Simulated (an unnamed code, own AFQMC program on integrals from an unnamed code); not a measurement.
# GaBr+ (quartet): quantum Monte Carlo beside coupled cluster at distance Ga1–Br2 = 4.016 Å, cc-pVDZ, part 2 of 2

unnamed code, Gaussian basis, and an in-house AFQMC program on its integrals; all values are calculated; cc-pVDZ, frozen cores. The steps go on from the part before.

## (9) CCSDT(Q) on UHF

in.yaml reads:

```yaml
crystal:
  periodic: [false, false, false]
  atoms:
    - {symbol: Ga, position_ang: [0.000000, 0.000000, 0.000000]}
    - {symbol: Br, position_ang: [0.000000, 0.000000, 4.016000]}
basis:
  gaussian: {orbitals: cc-pVDZ}
total_charge: 1
magnetization: {spin_polarized: true, initial_magnetization: 3}
correlation: {method: ccsdt_q, electrons: outside_noble_gas}
```

The run is started by

```sh
$ dft run in.yaml --threads 1 --pin off --events-out ev --progress --plain --max-ram 1382MiB
```

What it wrote, cut to the lines that bear on the results:

```text
Functional definition: HF
  name "HF"
  cite "Fock, Z. Phys. 61, 126 (1930) doi:10.1007/BF01340294"
  parent pbe
[...]
1004 factors; integrals over basis functions are off by at most 1.2e-7 eV
[...]
mean field -122320.71640952 eV, -4495.2034160904 hartree, gradient 3.0e-7 eV, S^2 3.757468; 24 other end points of the search recorded, 0 dependent functions left out
determinant -122320.71640952 eV, -4495.2034160904 hartree, with singles and doubles -122323.81569164 eV, -4495.3173126077 hartree
determinant -122320.70136529 eV, -4495.2028632253 hartree, with singles and doubles -122323.80083504 eV, -4495.3167666375 hartree
determinant -122320.54320471 eV, -4495.1970509308 hartree, with singles and doubles -122323.69770648 eV, -4495.3129767327 hartree
determinant -122320.37337677 eV, -4495.1908098693 hartree, with singles and doubles -122323.39988225 eV, -4495.3020318942 hartree
[...]
determinant -122320.37337677 eV, -4495.1908098693 hartree, with singles and doubles -122323.40015858 eV, -4495.3020420492 hartree
determinant -122320.33507768 eV, -4495.1894024036 hartree, with singles and doubles -122323.35668555 eV, -4495.3004444448 hartree
determinant -122319.79498386 eV, -4495.1695543220 hartree, with singles and doubles -122323.39949815 eV, -4495.3020177789 hartree
28 core orbitals not correlated: weight in the atoms' cores, before any rotation towards them, 1.000 or more for the frozen orbitals, at most 0.000 for the correlated occupied ones
reference -122320.71640952 eV, -4495.2034160904 hartree; 6, 3 occupied and 20, 23 virtual orbitals, 1004 factors
second order -2.62260972 eV of doubles, -0.00000000 eV of singles
cycle   1  -2.96041686 eV  change   -3.4e-1 eV  update   4.9e-2
[...]
cycle  65  -3.17486030 eV  change   -3.8e-7 eV  update   1.0e-6
perturbative correction -0.00660544 eV, -0.0002427455 hartree
Total energy: -122323.89787526 eV, -4495.3203328000 hartree
```

It took 2.3 min on 1 thread of Intel Xeon Platinum 8259CL at 2.50GHz (Skylake/Cascade Lake), shared host.

From the report: ⟨S²⟩ of the determinant 3.757 (pure quartet: 3.75); correlation -3.1815 eV; T1 0.067; largest double amplitude 0.10.

## (10) Phaseless AFQMC, CISD trial on UHF

It reads the integrals that the CCSD(T) run on this determinant wrote.

The run is started by

```sh
$ afqmc ham --method phaseless --trial cisd --walkers 70 --populations 1 --least-time 40 --time-step 0.005 --steps-per-block 50 --equilibration-blocks 40 --max-blocks 300 --target-error 0.00072 --factor-cut 1e-05 --start spin_pure --seed 8089 --release-times 0.24,0.51,0.99,1.62,2.4 --release-step 0.03 --release-every 4 --taylor-order 6
```

What it wrote:

```text
orbitals 26  electrons 6 3  factors 154 of 636
reference energy -4495.20341492 Eh
CCSD correlation -0.11421176 Eh in 17 cycles, weight of the determinant in the CISD state 0.8979
energy of the start -4495.317599 Eh
 block  time / (1/Eh)  mean weight  energy / Eh
     1     0.250  0.9980  -4495.316766
     2     0.500  1.0012  -4495.316993
     3     0.750  1.0010  -4495.317514
     4     1.000  0.9989  -4495.317547
     5     1.250  1.0008  -4495.317369
     6     1.500  1.0005  -4495.318255
     7     1.750  0.9991  -4495.318021
     8     2.000  0.9997  -4495.318563
     9     2.250  1.0002  -4495.318827
    10     2.500  0.9997  -4495.318775
    11     2.750  0.9996  -4495.319028
    16     4.000  0.9996  -4495.318615
    21     5.250  0.9991  -4495.319448
    26     6.500  0.9995  -4495.315927
    31     7.750  1.0006  -4495.319035
    36     9.000  0.9993  -4495.318961
    41    10.250  1.0003  -4495.319822
    46    11.500  1.0004  -4495.320773
    51    12.750  0.9984  -4495.319569
    56    14.000  1.0000  -4495.317153
    61    15.250  1.0000  -4495.320031
    66    16.500  0.9990  -4495.318816
    71    17.750  0.9989  -4495.319113
    76    19.000  0.9980  -4495.319073
    81    20.250  0.9987  -4495.322419
    86    21.500  1.0004  -4495.314270
    91    22.750  1.0001  -4495.325512
    96    24.000  0.9999  -4495.315917
   101    25.250  0.9974  -4495.327517
   106    26.500  1.0022  -4495.323696
   111    27.750  1.0001  -4495.319954
   116    29.000  1.0016  -4495.321968
   121    30.250  1.0009  -4495.318149
   126    31.500  1.0008  -4495.321857
   131    32.750  1.0001  -4495.325223
   136    34.000  1.0008  -4495.326241
   141    35.250  0.9992  -4495.320643
   146    36.500  0.9998  -4495.317800
   151    37.750  1.0011  -4495.317620
   156    39.000  0.9998  -4495.319611
   161    40.250  1.0001  -4495.322906
   166    41.500  0.9862  -4495.320999
   171    42.750  0.9994  -4495.320887
   176    44.000  1.0006  -4495.319108
   181    45.250  1.0021  -4495.319686
   186    46.500  0.9998  -4495.315754
   191    47.750  1.0023  -4495.320642
   196    49.000  1.0023  -4495.315002
blocks merged  error / Eh  count
     1  0.000250  160
     2  0.000308  80
     4  0.000356  40
     8  0.000427  20
    16  0.000465  10
released: time / (1/Eh)  energy / Eh  error  mean overlap
  0.24  -4495.321112  0.000486  1.0104
  0.51  -4495.321338  0.000411  1.0134
  0.99  -4495.321559  0.000527  1.0018
  1.62  -4495.320864  0.000720  1.0301
  2.40  -4495.321453  0.000712  1.0162
energy -4495.320603 +/- 0.000427 Eh
```

Energy -122323.9052 ± 0.0116 eV. Caveats: constraint bias not in the error.

## (11) Phaseless AFQMC, single-determinant trial on UHF

It reads the integrals that the CCSD(T) run on this determinant wrote.

The run is started by

```sh
$ afqmc ham --method phaseless --trial hf --walkers 140 --populations 1 --least-time 40 --time-step 0.005 --steps-per-block 20 --equilibration-blocks 160 --max-blocks 600 --target-error 0.00216 --factor-cut 1e-05 --start spin_pure --seed 7809 --taylor-order 6
```

What it wrote:

```text
orbitals 26  electrons 6 3  factors 154 of 636
reference energy -4495.20341492 Eh
CCSD correlation -0.11421176 Eh in 17 cycles, weight of the determinant in the CISD state 0.8979
energy of the start -4495.203469 Eh
 block  time / (1/Eh)  mean weight  energy / Eh
     1     0.100  0.9995  -4495.225367
     2     0.200  1.0017  -4495.238526
     3     0.300  1.0010  -4495.251119
     4     0.400  1.0021  -4495.260862
     5     0.500  1.0009  -4495.267412
     6     0.600  1.0002  -4495.275883
     7     0.700  1.0000  -4495.279063
     8     0.800  1.0015  -4495.290021
     9     0.900  0.9999  -4495.302319
    10     1.000  1.0010  -4495.303026
    15     1.500  0.9994  -4495.306971
    29     2.900  1.0008  -4495.324697
    43     4.300  0.9992  -4495.318057
    57     5.700  1.0003  -4495.316542
    71     7.100  1.0000  -4495.315741
    85     8.500  1.0007  -4495.313563
    99     9.900  1.0001  -4495.332761
   113    11.300  1.0003  -4495.320368
   127    12.700  1.0006  -4495.326363
   141    14.100  1.0006  -4495.303188
   155    15.500  0.9991  -4495.307416
   169    16.900  1.0001  -4495.320530
   183    18.300  1.0004  -4495.327021
   197    19.700  0.9994  -4495.317184
   211    21.100  1.0006  -4495.329975
   225    22.500  0.9990  -4495.324332
   239    23.900  1.0005  -4495.342400
   253    25.300  0.9982  -4495.314129
   267    26.700  1.0008  -4495.328314
   281    28.100  1.0006  -4495.308978
   295    29.500  1.0011  -4495.329894
   309    30.900  1.0007  -4495.341762
   323    32.300  0.9941  -4495.353430
   337    33.700  1.0001  -4495.325281
   351    35.100  1.0005  -4495.329934
   365    36.500  0.9989  -4495.334566
   379    37.900  1.0006  -4495.338288
   393    39.300  1.0011  -4495.320600
   407    40.700  1.0001  -4495.331801
   421    42.100  1.0026  -4495.329528
   435    43.500  1.0010  -4495.325597
   449    44.900  1.0002  -4495.320671
   463    46.300  1.0011  -4495.327332
   477    47.700  0.9993  -4495.327324
   491    49.100  1.0015  -4495.345405
   505    50.500  0.9992  -4495.317849
   519    51.900  1.0003  -4495.324100
   533    53.300  0.9994  -4495.325118
   547    54.700  1.0001  -4495.326701
blocks merged  error / Eh  count
     1  0.000435  400
     2  0.000578  200
     4  0.000740  100
     8  0.000900  50
    16  0.000935  25
    32  0.000948  12
energy -4495.328896 +/- 0.000935 Eh
```

Energy -122324.1309 ± 0.0254 eV. Caveats: constraint bias not in the error.

## (12) All levels side by side

On the UHF determinant, counted from CCSDT(Q) (a yardstick, not exact):

```tsv
level	energy (eV)	from CCSDT(Q) (meV)	statistical error (meV)
HF	-122320.7164	+3181.5	
MP2	-122323.3390	+558.9	
CCSD	-122323.8242	+73.6	
CCSD(T)	-122323.8714	+26.4	
CCSDT(Q)	-122323.8979	0.0	
Phaseless AFQMC, CISD trial, step 0.005, 70 walkers	-122323.9052	-7.3	11.6
Phaseless AFQMC, single-determinant trial, step 0.005, 140 walkers	-122324.1309	-233.0	25.4
```

The functionals' totals stand on their own zeros and serve differences with other points: PBE -122391.257 eV; r2SCAN -122408.662 eV; PBE0 -122394.544 eV; B3LYP -122411.769 eV; wB97M-V -122402.595 eV; B2PLYP -122386.561 eV.

## (13) Results

What follows sums up all 2 parts.

| quantity | value |
| --- | --- |
| CCSD(T) on UHF from CCSDT(Q) | +26.4 meV |
| Phaseless AFQMC, CISD trial on UHF from CCSDT(Q) | -7.3 ± 11.6 meV |
| Phaseless AFQMC, single-determinant trial on UHF from CCSDT(Q) | -233.0 ± 25.4 meV |

In words: On UHF the phaseless walk with the CISD trial lies -7.3 meV from CCSDT(Q), within three error bars. A single-determinant trial moves the result by -225.7 meV. Error bars are statistical and leave out the constraint, the time step and what remains of the start.
